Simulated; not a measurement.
# SiC(100) (F-43m bulk, slab 8 Å thick) with one O in place of C in a 2 × 2 cell: simulated STM

Aim: relax SiC(100) (F-43m bulk, slab 8 Å thick) with one O in place of C in a 2 × 2 cell, then simulate its STM images at several biases.

The COD entry's cell or inner coordinates are ideal or old and differ from later refinements, so a difference from it is no clean test against experiment.

Method: DFT LDA, scalar-relativistic, plane waves, PAW.

### 1 Starting point

It takes space group Pmm2 (No. 25, orthorhombic). The conventional cell has a = 6.149 Å, b = 6.149 Å, c = 27.609 Å, α = 90.00°, β = 90.00°, γ = 90.00°. Around C (site symmetry 1) lie 2 Si at 1.88 Å. Si (site symmetry m) has 4 C at 1.88 Å as nearest neighbours. C (site symmetry mm2) is surrounded by 4 Si at 1.88 Å. Only part of the 18 independent sites is listed.

Coordinates:

```
CELL_PARAMETERS angstrom
6.14900 0.00000 0.00000
0.00000 6.14900 0.00000
0.00000 0.00000 27.60900
ATOMIC_POSITIONS crystal
C 0.00000 0.25000 0.36220
C 0.00000 0.75000 0.36220
C 0.50000 0.25000 0.36220
C 0.50000 0.75000 0.36220
Si 0.25000 0.25000 0.40157
Si 0.25000 0.75000 0.40157
Si 0.75000 0.25000 0.40157
Si 0.75000 0.75000 0.40157
C 0.25000 0.00000 0.44094
C 0.25000 0.50000 0.44094
C 0.75000 0.00000 0.44094
C 0.75000 0.50000 0.44094
Si 0.00000 0.00000 0.48031
Si 0.00000 0.50000 0.48031
Si 0.50000 0.00000 0.48031
Si 0.50000 0.50000 0.48031
C 0.00000 0.25000 0.51969
C 0.00000 0.75000 0.51969
C 0.50000 0.25000 0.51969
C 0.50000 0.75000 0.51969
Si 0.25000 0.25000 0.55906
Si 0.25000 0.75000 0.55906
Si 0.75000 0.25000 0.55906
Si 0.75000 0.75000 0.55906
C 0.25000 0.00000 0.59843
C 0.25000 0.50000 0.59843
C 0.75000 0.00000 0.59843
O 0.75000 0.50000 0.59843
Si 0.00000 0.00000 0.63780
Si 0.00000 0.50000 0.63780
Si 0.50000 0.00000 0.63780
Si 0.50000 0.50000 0.63780
```

Slab cut from the bulk at the bulk's listed lattice constants, lower half held.

### 2 Relaxing the atoms

Input file input.yaml:

```yaml
crystal:
  lattice:
    - [6.14900056, 0.0, 0.0]
    - [0.0, 6.14900056, 0.0]
    - [0.0, 0.0, 27.6089998589]
  atoms:
    - { symbol: C, position: [0.0, 0.25, 0.3622007335] }
    - { symbol: C, position: [0.0, 0.75, 0.3622007335] }
    - { symbol: C, position: [0.5, 0.25, 0.3622007335] }
    - { symbol: C, position: [0.5, 0.75, 0.3622007335] }
    - { symbol: Si, position: [0.25, 0.25, 0.4015719485] }
    - { symbol: Si, position: [0.25, 0.75, 0.4015719485] }
    - { symbol: Si, position: [0.75, 0.25, 0.4015719485] }
    - { symbol: Si, position: [0.75, 0.75, 0.4015719485] }
    - { symbol: C, position: [0.25, 0.0, 0.4409431728] }
    - { symbol: C, position: [0.25, 0.5, 0.4409431728] }
    - { symbol: C, position: [0.75, 0.0, 0.4409431728] }
    - { symbol: C, position: [0.75, 0.5, 0.4409431728] }
    - { symbol: Si, position: [0.0, 0.0, 0.4803143878] }
    - { symbol: Si, position: [0.0, 0.5, 0.4803143878] }
    - { symbol: Si, position: [0.5, 0.0, 0.4803143878] }
    - { symbol: Si, position: [0.5, 0.5, 0.4803143878] }
    - { symbol: C, position: [0.0, 0.25, 0.5196856122] }
    - { symbol: C, position: [0.0, 0.75, 0.5196856122] }
    - { symbol: C, position: [0.5, 0.25, 0.5196856122] }
    - { symbol: C, position: [0.5, 0.75, 0.5196856122] }
    - { symbol: Si, position: [0.25, 0.25, 0.5590568272] }
    - { symbol: Si, position: [0.25, 0.75, 0.5590568272] }
    - { symbol: Si, position: [0.75, 0.25, 0.5590568272] }
    - { symbol: Si, position: [0.75, 0.75, 0.5590568272] }
    - { symbol: C, position: [0.25, 0.0, 0.5984280515] }
    - { symbol: C, position: [0.25, 0.5, 0.5984280515] }
    - { symbol: C, position: [0.75, 0.0, 0.5984280515] }
    - { symbol: O, position: [0.75, 0.5, 0.5984280515] }
    - { symbol: Si, position: [0.0, 0.0, 0.6377992665] }
    - { symbol: Si, position: [0.0, 0.5, 0.6377992665] }
    - { symbol: Si, position: [0.5, 0.0, 0.6377992665] }
    - { symbol: Si, position: [0.5, 0.5, 0.6377992665] }
basis:
  ecutwfc: 420.0
  fft_grid_basis: typed
kpoints:
  mp_grid: { grid: [4, 4, 1] }
hamiltonian:
  xc: lda
  pseudopotentials: { kind: paw }
scf:
  occupations: { method: gaussian, width: 0.1 }
output:
  forces: true
  eigenvalues: true
efield:
  axis: 3
  dipole_correction: true
  ramp_width: 0.04
relax:
  adjacent_minimum: "off"
  f_tol: 0.04
  max_steps: 40
  constraints: [{ sites: [0, 1, 2, 3, 4, 5, 6, 7, 8, 9, 10, 11, 12, 13, 14, 15] }]
```

Run with:

```
> dft run input.yaml --threads 4 --pin off --max-ram 8847MiB --backend cpu --events-out ev --progress --plain --runs-dir out
```

Output:

```text
Warning: RAYON_NUM_THREADS=4 ignored (pool sized by the plan → 4); use --threads N
Engine: dft, aarch64-unknown-linux-gnu
Pseudopotentials: kind: paw
Pseudopotential: C, paw, valence charge 4, recommended cutoff 420 eV (normal), C.paw
Pseudopotential: Si, paw, valence charge 4, recommended cutoff 420 eV (normal), Si.paw
Pseudopotential: O, paw, valence charge 6, recommended cutoff 420 eV (normal), O.paw
Functional definition: SPW92
  exchange = slater_x
  correlation = pw_c
Crystal: 32 atoms, lattice volume = 1043.902 Å³
Basis set: ecut = 420 eV, 20425 PW (Γ)
Bands: 97, of which v1, the nominal top of the filled ones, is band 65 counted from 1 (64 counted from 0)
Symmetry: 4 space group operations
Space group: Pmm2 (ITA 25), of the structure as read, at distance tolerance 1.0e-4 Å
k-points: 9 of 16
Non-local potential: C, projectors of the file, l = 0: 2, l = 1: 2, l = 2: 1
Non-local potential: Si, projectors of the file, l = 0: 2, l = 1: 2, l = 2: 2
Non-local potential: O, projectors of the file, l = 0: 2, l = 1: 2, l = 2: 1
PAW form: soft (Blöchl's): semilocal exchange-correlation on the pseudo side does not see the compensation charge
PAW frozen core: C, regenerated for the run's functional, and the local potential with it (the file was generated under x = pbe(κ = 0.804, μ = 0.2195149727645171), c = pbe(β = 0.06672455060314922))
PAW frozen core: Si, regenerated for the run's functional, and the local potential with it (the file was generated under x = pbe(κ = 0.804, μ = 0.2195149727645171), c = pbe(β = 0.06672455060314922))
PAW frozen core: O, regenerated for the run's functional, and the local potential with it (the file was generated under x = pbe(κ = 0.804, μ = 0.2195149727645171), c = pbe(β = 0.06672455060314922))
PAW one-centre angular grid: C, 110 points (default); XC on 64 Gauss nodes
PAW one-centre angular grid: Si, 110 points (default); XC on 64 Gauss nodes
PAW one-centre angular grid: O, 110 points (default); XC on 64 Gauss nodes
Initial density: superposition of atomic densities (neutral atoms: chi_scale 0, normalization atom), corrected by the library's trained network
Initial wavefunctions: pseudopotential atomic-orbital guess
Functional: x = slater, c = lda
SCF iter   1: F=—  HF=-13920.763779 eV  |F-HF|=—  |Δ(HF+E_count)|=         —  Δρ=5.67e-3  dr2=4.12e0  ethr=1.77e-3  p=0.411 e·Å  D=7.13e-2 V/Å  ΔV_dip=-1.97 eV  dr2_dipole=1.58e0  V_vac-E_F(+/−)=5.49/7.46 eV  ⟨swp⟩=8.6  Hψ=5278  notcnv=0  defer=128
efield: sawtooth ramp at fractional position 0.9800 (placed from the atoms, in the widest stretch of the axis that holds none; the zero of the levels goes with the place), width 0.0400; the density the first Hamiltonian is built on has a dipole p = 0.411 e·Å; the dipole correction subtracts the counter field D = 7.13e-2 V/Å, which shifts the + side's vacuum level by -1.97 eV against the − side's; the planar-averaged density in the ramp window peaks in size at 3.1e-6 e/Å³
preconditioner: auto → LDOS  [metal: Δε(μ)=0.035 eV  Ē_g=10.304 eV  σ=0.100 eV  W_gap=0.19  n_scr=120 (ndim 8)  ℏωp=13.0 eV  f_vac=0.593  D(μ)=12.19/eV (n_scr^D=52)  β→1.0]
SCF iter   2: F=—  HF=-13920.655648 eV  |F-HF|=—  |Δ(HF+E_count)|=   1.08e-1  Δρ=4.08e-3  dr2=1.68e0  ethr=1.77e-3  p=0.434 e·Å  D=7.52e-2 V/Å  ΔV_dip=-2.08 eV  dr2_dipole=6.08e-1  V_vac-E_F(+/−)=5.42/7.50 eV  ⟨swp⟩=2.6  Hψ=1295  notcnv=0  defer=204
SCF iter   3: F=—  HF=-13920.601736 eV  |F-HF|=—  |Δ(HF+E_count)|=   5.39e-2  Δρ=9.03e-4  dr2=1.02e-2  ethr=1.30e-3  p=0.433 e·Å  D=7.51e-2 V/Å  ΔV_dip=-2.07 eV  dr2_dipole=2.25e-5  V_vac-E_F(+/−)=5.44/7.51 eV  ⟨swp⟩=1.4  Hψ=671  notcnv=0  defer=210
SCF iter   4: F=—  HF=-13920.602963 eV  |F-HF|=—  |Δ(HF+E_count)|=   1.23e-3  Δρ=6.09e-4  dr2=6.38e-3  ethr=7.84e-6  p=0.439 e·Å  D=7.61e-2 V/Å  ΔV_dip=-2.10 eV  dr2_dipole=5.80e-4  V_vac-E_F(+/−)=5.45/7.55 eV  ⟨swp⟩=2.8  Hψ=1738  notcnv=0  defer=188
SCF iter   5: F=—  HF=-13920.602577 eV  |F-HF|=—  |Δ(HF+E_count)|=   3.86e-4  Δρ=3.83e-4  dr2=3.19e-3  ethr=4.91e-6  p=0.444 e·Å  D=7.69e-2 V/Å  ΔV_dip=-2.12 eV  dr2_dipole=6.11e-4  V_vac-E_F(+/−)=5.46/7.59 eV  ⟨swp⟩=2.1  Hψ=1245  notcnv=0  defer=188
SCF iter   6: F=—  HF=-13920.602436 eV  |F-HF|=—  |Δ(HF+E_count)|=   1.40e-4  Δρ=1.59e-4  dr2=1.21e-3  ethr=2.45e-6  p=0.447 e·Å  D=7.75e-2 V/Å  ΔV_dip=-2.14 eV  dr2_dipole=3.08e-4  V_vac-E_F(+/−)=5.47/7.61 eV  ⟨swp⟩=2.7  Hψ=1250  notcnv=0  defer=188
SCF iter   7: F=—  HF=-13920.602429 eV  |F-HF|=—  |Δ(HF+E_count)|=   7.27e-6  Δρ=6.49e-5  dr2=1.73e-4  ethr=9.33e-7  p=0.449 e·Å  D=7.78e-2 V/Å  ΔV_dip=-2.15 eV  dr2_dipole=6.47e-6  V_vac-E_F(+/−)=5.47/7.61 eV  ⟨swp⟩=1.6  Hψ=861  notcnv=0  defer=188
SCF iter   8: F=-13920.602394 eV  HF=-13920.602425 eV  |F-HF|=3.08e-5  |Δ(HF+E_count)|=   4.44e-6  Δρ=2.34e-5  dr2=3.65e-5  ethr=3.08e-8  p=0.449 e·Å  D=7.78e-2 V/Å  ΔV_dip=-2.15 eV  dr2_dipole=3.72e-7  V_vac-E_F(+/−)=5.47/7.61 eV  ⟨swp⟩=29.4  Hψ=7972  notcnv=0
SCF 1 converged in 8 iterations: F = -13920.602394 eV  dr2 = 3.65e-5
relax step   1: F+E_penalty+E_count = -13920.60239391 eV  Δ(F+E_penalty+E_count) = +0.000e0 eV  max|allowed force component| = 2.719e0 eV/Å  Δτ_max = 0.0000 Å  (8 SCF iters, dr2 threshold 4.00e-5 eV, accepted)
[... 13 lines left out ...]
relax step   2: F+E_penalty+E_count = -13921.20811227 eV  Δ(F+E_penalty+E_count) = -6.057e-1 eV  max|allowed force component| = 1.516e0 eV/Å  Δτ_max = 0.1153 Å  (6 SCF iters, dr2 threshold 1.00e-4 eV, accepted)
[... 10 lines left out ...]
relax step   3: F+E_penalty+E_count = -13921.41590684 eV  Δ(F+E_penalty+E_count) = -2.078e-1 eV  max|allowed force component| = 5.154e-1 eV/Å  Δτ_max = 0.0796 Å  (6 SCF iters, dr2 threshold 1.00e-4 eV, accepted)
[... 8 lines left out ...]
relax step   4: F+E_penalty+E_count = -13921.43802795 eV  Δ(F+E_penalty+E_count) = -2.212e-2 eV  max|allowed force component| = 3.669e-1 eV/Å  Δτ_max = 0.0181 Å  (5 SCF iters, dr2 threshold 3.07e-5 eV, accepted)
[... 9 lines left out ...]
relax step   5: F+E_penalty+E_count = -13921.45753616 eV  Δ(F+E_penalty+E_count) = -1.951e-2 eV  max|allowed force component| = 3.965e-2 eV/Å  Δτ_max = 0.0438 Å  (6 SCF iters, dr2 threshold 1.56e-5 eV, accepted)
[... 9 lines left out ...]
relax step   6: F+E_penalty+E_count = -13921.45754680 eV  Δ(F+E_penalty+E_count) = -1.064e-5 eV  max|allowed force component| = 3.960e-2 eV/Å  Δτ_max = 0.0000 Å  (5 SCF iters, accepted)
SCF converged after 5 iterations
Free energy (F): -13921.457547 eV
Harris-Foulkes:  -13921.457547 eV  (|F-HF|=5.98e-9)
Internal energy: -13921.373819 eV  (E = F + TS)
E sigma→0 (E₀):  -13921.415683 eV
Entropy (-TS):   -0.083728 eV (-2.616 meV/atom)
Fermi energy:    -1.197233 eV
Dipole field:    D = 0.082329 V/Å  (p = 0.474955 e·Å, saw-weighted, corrected)
Work function:   Φ+ = 5.3174 eV   Φ− = 7.5904 eV
Levels:          The Fermi level and band energies are counted from a zero that moves with the ramp; work functions are not
--- Per-component energies (eV) ---
  E_band       = -982.292877
  E_kinetic    = 2183.889323
  E_local      = -88472.738198  (includes V_loc(G=0)·N_el)
  E_nonlocal   = 889.993926
  E_hartree    = 43174.088840
  E_xc         = -1669.851083
  E_vxc        = -1743.756609  (∫ρ·V_xc dr)
  E_paw        = -9294.542436  (= ΣΔE_a)
  E_vpaw       = -187.475917  (= ΣTr[D̂ρ^β])
  E_aug_tail   = 0.002712  (compensation charges beyond the density's cutoff)
  E_efield     = 0.019551  (sawtooth field / dipole correction)
  E_vefield    = -0.362867  (∫n·V_field dr)
  E_ewald      = 39265.374845
  E_core_change = 2.388701  (= ΣΔE_core)
  E_smearing   = -0.083728  (= −TS)
  E_closure    = 0.000000  (closes the sum)
  Σ components = -13921.457547   (vs F -13921.457547, Δ=0.00e0)
--- Forces (eV/Å), atoms counted from 1 ---
  atom   1  C     -0.00463538    -0.00631739     2.34514725
  atom   2  C     -0.00463538     0.00631739     2.34514725
  atom   3  C      0.00463538    -0.00631739     2.34514725
  atom   4  C      0.00463538     0.00631739     2.34514725
  atom   5  Si     0.00000000     0.04928346    -2.35004799
  atom   6  Si     0.00000000    -0.04928346    -2.35004799
  atom   7  Si     0.00000000     0.01932886    -2.35431066
  atom   8  Si     0.00000000    -0.01932886    -2.35431066
  atom   9  C      0.00000000     0.00000000     0.71902029
  atom  10  C      0.00000000     0.00000000     0.63438263
  atom  11  C      0.00000000     0.00000000     0.75394022
  atom  12  C      0.00000000     0.00000000     0.69449466
  atom  13  Si     0.08152920     0.00000000    -0.59049766
  atom  14  Si     0.12961793     0.00000000    -0.78165242
  atom  15  Si    -0.08152920     0.00000000    -0.59049766
  atom  16  Si    -0.12961793     0.00000000    -0.78165242
  atom  17  C      0.00395006    -0.03642603     0.01459585
  atom  18  C      0.00395006     0.03642603     0.01459585
  atom  19  C     -0.00395006    -0.03642603     0.01459585
  atom  20  C     -0.00395006     0.03642603     0.01459585
  atom  21  Si     0.00000000    -0.01482206    -0.03815166
  atom  22  Si     0.00000000     0.01482206    -0.03815166
  atom  23  Si     0.00000000    -0.01552106    -0.03698362
  atom  24  Si     0.00000000     0.01552106    -0.03698362
  atom  25  C      0.00000000     0.00000000     0.01500621
  atom  26  C      0.00000000     0.00000000     0.03959690
  atom  27  C      0.00000000     0.00000000     0.02547833
  atom  28  O      0.00000000     0.00000000     0.02180574
  atom  29  Si     0.01568851     0.00000000    -0.00872223
  atom  30  Si    -0.00637790     0.00000000    -0.01112013
  atom  31  Si    -0.01568851     0.00000000    -0.00872223
  atom  32  Si     0.00637790     0.00000000    -0.01112013
  max |Σ_I F_I| component: 2.75e-4 eV/Å
--- Band table (eV; the first three rows and the last of 9) ---
  k-point 0: bands = ["-22.7398", "-16.9294", "-15.6057", "-14.4920", "-14.3692", "-14.3123", "-14.1834", "-13.7877", "-13.6485", "-12.9351", "-12.4381", "-12.2203", "-11.8799", "-11.8213", "-11.1878", "-11.0845", "-10.4996", "-10.2896", "-9.9686", "-9.9236", "-9.8613", "-9.6248", "-9.5029", "-8.7704", "-8.6506", "-8.5090", "-8.2167", "-8.0757", "-7.7285", "-7.2545", "-6.9189", "-6.8472", "-6.3177", "-6.2083", "-6.1740", "-5.9546", "-5.8601", "-5.4426", "-5.3359", "-5.2022", "-5.0812", "-4.7540", "-4.7284", "-4.6151", "-4.5211", "-3.7883", "-3.7350", "-3.6155", "-3.6078", "-3.3156", "-3.1900", "-3.0298", "-2.9265", "-2.9132", "-2.8312", "-2.8279", "-2.7948", "-2.0431", "-2.0381", "-1.8710", "-1.7169", "-1.5782", "-1.5627", "-1.5320", "-1.4943", "-1.4180", "-1.3174", "-1.0326", "-0.7211", "0.2611", "0.5281", "0.5711", "1.1299", "1.6112", "1.7104", "2.2059", "2.5761", "2.7251", "2.9093", "3.2131", "3.4160", "3.4185", "3.6791", "3.8233", "3.8488", "3.8639", "3.9694", "3.9850", "4.1761", "4.2890", "4.4488", "4.4565", "4.4602", "4.5899", "4.7010", "4.7554", "4.8071"]
[... 3 lines left out ...]
--- Relaxed structure (6 steps of the walk, 6 accepted, 0 SCFs on fresh bases) ---
  F+E_penalty+E_count = -13921.45754680 eV   max|allowed force component| = 3.960e-2 eV/Å
  atoms:
    - { symbol: C, position: [0.0, 0.25000000000000006, 0.36220073350000004] }
    - { symbol: C, position: [0.0, 0.7500000000000001, 0.36220073350000004] }
    - { symbol: C, position: [0.5000000000000001, 0.25000000000000006, 0.36220073350000004] }
    - { symbol: C, position: [0.5000000000000001, 0.7500000000000001, 0.36220073350000004] }
    - { symbol: Si, position: [0.25000000000000006, 0.25000000000000006, 0.4015719485] }
    - { symbol: Si, position: [0.25000000000000006, 0.7500000000000001, 0.4015719485] }
    - { symbol: Si, position: [0.7500000000000001, 0.25000000000000006, 0.4015719485] }
    - { symbol: Si, position: [0.7500000000000001, 0.7500000000000001, 0.4015719485] }
    - { symbol: C, position: [0.25000000000000006, 0.0, 0.4409431728] }
    - { symbol: C, position: [0.25000000000000006, 0.5000000000000001, 0.4409431728] }
    - { symbol: C, position: [0.7500000000000001, 0.0, 0.4409431728] }
    - { symbol: C, position: [0.7500000000000001, 0.5000000000000001, 0.4409431728] }
    - { symbol: Si, position: [0.0, 0.0, 0.4803143878000001] }
    - { symbol: Si, position: [0.0, 0.5000000000000001, 0.4803143878000001] }
    - { symbol: Si, position: [0.5000000000000001, 0.0, 0.4803143878000001] }
    - { symbol: Si, position: [0.5000000000000001, 0.5000000000000001, 0.4803143878000001] }
    - { symbol: C, position: [0.0015958424151973436, 0.2518961841436758, 0.5202665369173278] }
    - { symbol: C, position: [0.0015958424151973436, 0.7481038158563244, 0.5202665369173278] }
    - { symbol: C, position: [0.4984041575848027, 0.2518961841436758, 0.5202665369173278] }
    - { symbol: C, position: [0.4984041575848027, 0.7481038158563244, 0.5202665369173278] }
    - { symbol: Si, position: [0.25000000000000006, 0.2488274591467266, 0.5602272358171992] }
    - { symbol: Si, position: [0.25000000000000006, 0.7511725408532733, 0.5602272358171992] }
    - { symbol: Si, position: [0.7500000000000001, 0.24032076718597165, 0.5561172750721404] }
    - { symbol: Si, position: [0.7500000000000001, 0.7596792328140283, 0.5561172750721404] }
    - { symbol: C, position: [0.25000000000000006, 0.0, 0.5984034636794339] }
    - { symbol: C, position: [0.25000000000000006, 0.5000000000000001, 0.5993386711732576] }
    - { symbol: C, position: [0.7500000000000001, 0.0, 0.5969065520189227] }
    - { symbol: O, position: [0.7500000000000001, 0.5000000000000001, 0.5895275637963053] }
    - { symbol: Si, position: [-0.0006716287097085022, 0.0, 0.638895607700537] }
    - { symbol: Si, position: [0.0038328749375021063, 0.5000000000000001, 0.6418017229478391] }
    - { symbol: Si, position: [0.5006716287097085, 0.0, 0.638895607700537] }
    - { symbol: Si, position: [0.49616712506249794, 0.5000000000000001, 0.6418017229478391] }
```

It took 2.6 min on 4 threads of Arm Neoverse V2, shared host; peak memory 2.3 GiB.

Step by step:

```
step  E - E(step 1) (eV/cell)  largest force component (eV/Å)
   1                   0.0000                          2.7186
   2                  -0.6057                          1.5156
   3                  -0.8135                          0.5154
   4                  -0.8356                          0.3669
   5                  -0.8551                          0.0396
   6                  -0.8552                          0.0396
```

Step 1 is the start.

A dipole layer in the vacuum cancels the field that periodic copies would set up if the slab's two faces differ.

Atoms 1, 2, 3, 4, 5, 6, 7, 8, 9, 10, 11, 12, 13, 14, 15, 16 (counted from 1; the input counts from 0) are held at their places.

This gives work function 5.32 eV (top face), 7.59 eV (bottom face); dipole along +c 0.475 e·Å per cell.

(Continued in part 2 of 2.)
